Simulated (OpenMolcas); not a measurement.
# Ag⁵⁺ among point charges: CASSCF and CASPT2 levels and susceptibility, part 2 of 2

How does a field of 3 point charges split the states of Ag⁵⁺, and what χT follows?

OpenMolcas 26.06; ANO-RCC-VTZP, DKH2, active space 6 electrons in 5 orbitals (4d), orbitals: per spin and parity. Surroundings: 3 point charges of -1.5 e arranged as a planar triangle (D3h), 1.71 Å from the ion. The steps go on from the part before.

### Step 7. CASPT2: IPEA 0.25, imaginary shift 0.1 (closed shells correlated: 4s 4p)

Input file a.inp:

```
>>> COPY JOB001 $Project.JobIph
&CASPT2
Multistate=5 1 2 3 4 5
NoMult
Frozen=14
IPEA=0.25
Imaginary=0.1
MaxIter=60
WThr=0.0 0.3 0.05
PrWF=0.5
NoMix
>>> COPY JOB002 $Project.JobIph
&CASPT2
Multistate=45 1 2 3 4 5 6 7 8 9 10 11 12 13 14 15 16 17 18 19 20 21 22
23 24 25 26 27 28 29 30 31 32 33 34 35 36 37 38 39 40 41 42 43 44 45
NoMult
Frozen=14
IPEA=0.25
Imaginary=0.1
MaxIter=60
WThr=0.0 0.3 0.05
PrWF=0.5
NoMix
>>> COPY JOB003 $Project.JobIph
&CASPT2
Multistate=50 1 2 3 4 5 6 7 8 9 10 11 12 13 14 15 16 17 18 19 20 21 22
23 24 25 26 27 28 29 30 31 32 33 34 35 36 37 38 39 40 41 42 43 44 45 46
47 48 49 50
NoMult
Frozen=14
IPEA=0.25
Imaginary=0.1
MaxIter=60
WThr=0.0 0.3 0.05
PrWF=0.5
NoMix
```

Output:

```text
Orbital specifications:
      -----------------------

      Symmetry species                           1
                                                 a
      Frozen orbitals                           14
      Inactive orbitals                          4
      Active orbitals                            5
      Secondary orbitals                        45
      Deleted orbitals                           0
      Number of basis functions                 68
Type of calculation                        SS-CASPT2
      Fock operator                              state-specific
      IPEA shift                                 0.25
      Real shift                                 0.00
      Imaginary shift                            0.10
      The input orbitals will be transformed to quasi-canonical
Reference energy:       -5312.5175890468
      E2 (Non-variational):      -0.3548257501
      Shift correction:          -0.0000617336
      E2 (Variational):          -0.3548874837
      Total energy:           -5312.8724765305
      Residual norm:              0.0000000331
      Reference weight:           0.95888
      Contributions to the CASPT2 correlation energy
      Active & Virtual Only:         -0.0887432520
      One Inactive Excited:          -0.1794345300
      Two Inactive Excited:          -0.0866479681
Reference energy:       -5312.5108463414
      E2 (Non-variational):      -0.3547851640
      Shift correction:          -0.0000619637
      E2 (Variational):          -0.3548471276
      Total energy:           -5312.8656934691
      Residual norm:              0.0000000426
      Reference weight:           0.95888
      Contributions to the CASPT2 correlation energy
      Active & Virtual Only:         -0.0886927290
      One Inactive Excited:          -0.1794149640
      Two Inactive Excited:          -0.0866774710
::    CASPT2 Root  1     Total energy:  -5312.87247653
::    CASPT2 Root  2     Total energy:  -5312.86569347
::    CASPT2 Root  3     Total energy:  -5312.86569343
::    CASPT2 Root  4     Total energy:  -5312.82189041
::    CASPT2 Root  5     Total energy:  -5312.82138085
Orbital specifications:
      -----------------------

      Symmetry species                           1
                                                 a
      Frozen orbitals                           14
      Inactive orbitals                          4
      Active orbitals                            5
      Secondary orbitals                        45
      Deleted orbitals                           0
      Number of basis functions                 68
Type of calculation                        SS-CASPT2
      Fock operator                              state-specific
      IPEA shift                                 0.25
      Real shift                                 0.00
      Imaginary shift                            0.10
      The input orbitals will be transformed to quasi-canonical
Reference energy:       -5312.4096747880
      E2 (Non-variational):      -0.3637452718
      Shift correction:          -0.0000635496
      E2 (Variational):          -0.3638088214
      Total energy:           -5312.7734836094
      Residual norm:              0.0000008180
      Reference weight:           0.95776
      Contributions to the CASPT2 correlation energy
      Active & Virtual Only:         -0.0935537204
      One Inactive Excited:          -0.1837387213
      Two Inactive Excited:          -0.0864528301
Reference energy:       -5312.4096747785
      E2 (Non-variational):      -0.3637989186
      Shift correction:          -0.0000635852
      E2 (Variational):          -0.3638625038
      Total energy:           -5312.7735372823
      Residual norm:              0.0000008180
      Reference weight:           0.95774
      Contributions to the CASPT2 correlation energy
      Active & Virtual Only:         -0.0935706540
      One Inactive Excited:          -0.1837725749
      Two Inactive Excited:          -0.0864556897
::    CASPT2 Root  1     Total energy:  -5312.77348361
::    CASPT2 Root  2     Total energy:  -5312.77353728
::    CASPT2 Root  3     Total energy:  -5312.77440228
::    CASPT2 Root  4     Total energy:  -5312.77439117
::    CASPT2 Root  5     Total energy:  -5312.76888387
::    CASPT2 Root  6     Total energy:  -5312.76888383
::    CASPT2 Root  7     Total energy:  -5312.76789590
::    CASPT2 Root  8     Total energy:  -5312.76787445
::    CASPT2 Root  9     Total energy:  -5312.76612040
::    CASPT2 Root 10     Total energy:  -5312.76612014
::    CASPT2 Root 11     Total energy:  -5312.76016665
::    CASPT2 Root 12     Total energy:  -5312.76143830
::    CASPT2 Root 13     Total energy:  -5312.76144038
::    CASPT2 Root 14     Total energy:  -5312.75740917
::    CASPT2 Root 15     Total energy:  -5312.75744477
::    CASPT2 Root 16     Total energy:  -5312.75387014
::    CASPT2 Root 17     Total energy:  -5312.75269824
::    CASPT2 Root 18     Total energy:  -5312.75269825
::    CASPT2 Root 19     Total energy:  -5312.74723220
::    CASPT2 Root 20     Total energy:  -5312.74714105
::    CASPT2 Root 21     Total energy:  -5312.74516702
::    CASPT2 Root 22     Total energy:  -5312.73252953
::    CASPT2 Root 23     Total energy:  -5312.71916129
::    CASPT2 Root 24     Total energy:  -5312.71916128
::    CASPT2 Root 25     Total energy:  -5312.71511357
::    CASPT2 Root 26     Total energy:  -5312.71511335
::    CASPT2 Root 27     Total energy:  -5312.71407902
::    CASPT2 Root 28     Total energy:  -5312.71412859
::    CASPT2 Root 29     Total energy:  -5312.71143385
::    CASPT2 Root 30     Total energy:  -5312.71143489
Orbital specifications:
      -----------------------

      Symmetry species                           1
                                                 a
      Frozen orbitals                           14
      Inactive orbitals                          4
      Active orbitals                            5
      Secondary orbitals                        45
      Deleted orbitals                           0
      Number of basis functions                 68
Type of calculation                        SS-CASPT2
      Fock operator                              state-specific
      IPEA shift                                 0.25
      Real shift                                 0.00
      Imaginary shift                            0.10
      The input orbitals will be transformed to quasi-canonical
Reference energy:       -5312.3602429997
      E2 (Non-variational):      -0.3660614062
      Shift correction:          -0.0000646804
      E2 (Variational):          -0.3661260865
      Total energy:           -5312.7263690862
      Residual norm:              0.0000006288
      Reference weight:           0.95713
      Contributions to the CASPT2 correlation energy
      Active & Virtual Only:         -0.0901210663
      One Inactive Excited:          -0.1965548383
      Two Inactive Excited:          -0.0793855015
Reference energy:       -5312.3602428661
      E2 (Non-variational):      -0.3662915374
      Shift correction:          -0.0000648735
      E2 (Variational):          -0.3663564109
      Total energy:           -5312.7265992771
      Residual norm:              0.0000006292
      Reference weight:           0.95706
      Contributions to the CASPT2 correlation energy
      Active & Virtual Only:         -0.0901505590
      One Inactive Excited:          -0.1967554775
      Two Inactive Excited:          -0.0793855009
::    CASPT2 Root  1     Total energy:  -5312.72636909
::    CASPT2 Root  2     Total energy:  -5312.72659928
::    CASPT2 Root  3     Total energy:  -5312.71967673
::    CASPT2 Root  4     Total energy:  -5312.71967423
::    CASPT2 Root  5     Total energy:  -5312.72290950
::    CASPT2 Root  6     Total energy:  -5312.71923864
::    CASPT2 Root  7     Total energy:  -5312.71923838
::    CASPT2 Root  8     Total energy:  -5312.71168434
::    CASPT2 Root  9     Total energy:  -5312.71174178
::    CASPT2 Root 10     Total energy:  -5312.71591437
::    CASPT2 Root 11     Total energy:  -5312.71590156
::    CASPT2 Root 12     Total energy:  -5312.70948084
::    CASPT2 Root 13     Total energy:  -5312.70942489
::    CASPT2 Root 14     Total energy:  -5312.70499161
::    CASPT2 Root 15     Total energy:  -5312.70500698
::    CASPT2 Root 16     Total energy:  -5312.69325624
::    CASPT2 Root 17     Total energy:  -5312.69337613
::    CASPT2 Root 18     Total energy:  -5312.69220319
::    CASPT2 Root 19     Total energy:  -5312.69220622
::    CASPT2 Root 20     Total energy:  -5312.69210368
::    CASPT2 Root 21     Total energy:  -5312.70093885
::    CASPT2 Root 22     Total energy:  -5312.70094337
::    CASPT2 Root 23     Total energy:  -5312.68685658
::    CASPT2 Root 24     Total energy:  -5312.68686501
::    CASPT2 Root 25     Total energy:  -5312.69535651
::    CASPT2 Root 26     Total energy:  -5312.67445229
::    CASPT2 Root 27     Total energy:  -5312.67445197
::    CASPT2 Root 28     Total energy:  -5312.66839143
::    CASPT2 Root 29     Total energy:  -5312.66833178
::    CASPT2 Root 30     Total energy:  -5312.64094706
```

This run: 27 s of run time, 1 thread of Arm Neoverse V1, shared host.

SS-CASPT2: lowest energy less the reference's lowest, -0.3549 hartree; reference weights 0.948 to 0.959.

States without spin-orbit coupling:

```
  state  degeneracy  E (cm-1)  free-ion L (%)
    5A1           1         0         D (100)
     5E           2      1489         D (100)
     5E           2     11158         D (100)
    3A2           1     21525          H (62)
    3A1           1     21527          H (62)
     3E           2     21721          H (41)
     3E           2     22736         H (100)
     3E           2     22955          H (80)
     3E           2     23343          G (35)
     3E           2     24370          F (46)
    3A2           1     24649          H (56)
     3E           2     25250          F (58)
    3A2           1     26031          P (55)
     3E           2     26288          P (69)
    3A1           1     27488          F (97)
    3A2           1     27508          F (97)
    3A1           1     27941          G (83)
    3A2           1     30715          P (43)
singlet           2     32042         I (100)
    1A1           1     32826          G (81)
     1E           2     33536         I (100)
     1E           2     33632          G (76)
     3E           2     33649          F (35)
     1E           2     34363          G (46)
```

With spin-orbit coupling:

```
E (cm-1)  Degeneracy  Label  2S+1                g
       0           1     A1     5                 
     150           2      E     5   0.00 0.00 3.59
     640           2      E     5   0.00 0.00 7.15
    1930           2            5   0.00 0.00 9.93
    3380           2      E     5   0.00 0.00 6.76
    3660           2      E     5   0.00 0.00 3.23
    3750           1     A2     5                 
    4880           1     A1     5                 
    4910           2      E     5   0.00 0.00 5.10
   10280           2      E     5  0.00 0.00 11.91
   11790           1     A2     5                 
   11790           1     A1     5                 
   12900           2      E     5   0.00 0.00 4.04
   13870           2      E     5   0.00 0.00 0.10
   14710           1     A1     5                 
   14810           1     A2     5                 
   20350           2      E     3   0.00 0.00 0.63
   20420           2      E     3   0.00 0.00 3.01
   20900           1     A1     3                 
   21440           1     A1     3                 
   21450           1     A2     3                 
   22400           2      E     3   0.00 0.00 8.52
   22830           1     A2     3                 
   23090           2      E     3  0.00 0.00 10.95
```

Powder χT (cm³ K/mol): 0.10 at 2 K, 0.25 at 5 K, 0.51 at 10 K, 1.01 at 20 K, 2.45 at 50 K, 3.80 at 100 K, 4.31 at 150 K, 4.56 at 200 K, 4.71 at 250 K, 4.81 at 300 K.

### Step 8. The methods side by side

A. CASSCF
B. SS-CASPT2, IPEA 0.25, imaginary shift 0.1 (closed shells correlated: 4s 4p)

```
method  ground state  first state of that spin (cm-1)  first gap with spin-orbit (cm-1)  χT at 300 K
     A           5A1                          5E 1480                             144.3         4.83
     B           5A1                          5E 1489                             148.2         4.81
```

### Step 9. What came out

This closing draws on all 2 parts.

| quantity | value |
| --- | --- |
| method | SS-CASPT2, IPEA 0.25, imaginary shift 0.1 (closed shells correlated: 4s 4p) |
| spin-free ground state | 5A1, 1-fold in its orbital part |
| first state of the same spin within the active space | 5E at 1490 cm⁻¹ |
| lowest level | 1-fold A1 |
| next level | 148.2 cm⁻¹ |
| χT at 300 K | 4.81 cm³ K/mol |
| effective moment at 300 K | 6.20 μB |

Cost by method:

```
                                              method  time of its own steps  time with the reference
                                           A. CASSCF                   28 s                     28 s
B. SS-CASPT2, IPEA 0.25, imaginary shift 0.1, +4s 4p                   27 s                     55 s
```

Times are of one thread on a shared host.

**Reading.** The spin-free ground state (5A1) comes to 100 % from free-ion D terms and keeps the highest spin of the shell. χT at 300 K is 4.81, against 3.01 cm³ K/mol for the spin alone, so orbital moment adds to it. An active space of the d shell alone favours high spin; real ions in strong fields can be low spin. CASPT2 does not keep the components of a term degenerate, and the means are used. The field of point charges can differ much from that of real complexes. With metal d orbitals alone active, the gaps between spin states are rough; where two lie within a few thousand cm-1, their order is open. Point charges carry no covalency, so the field is a model and not that of real ligands.
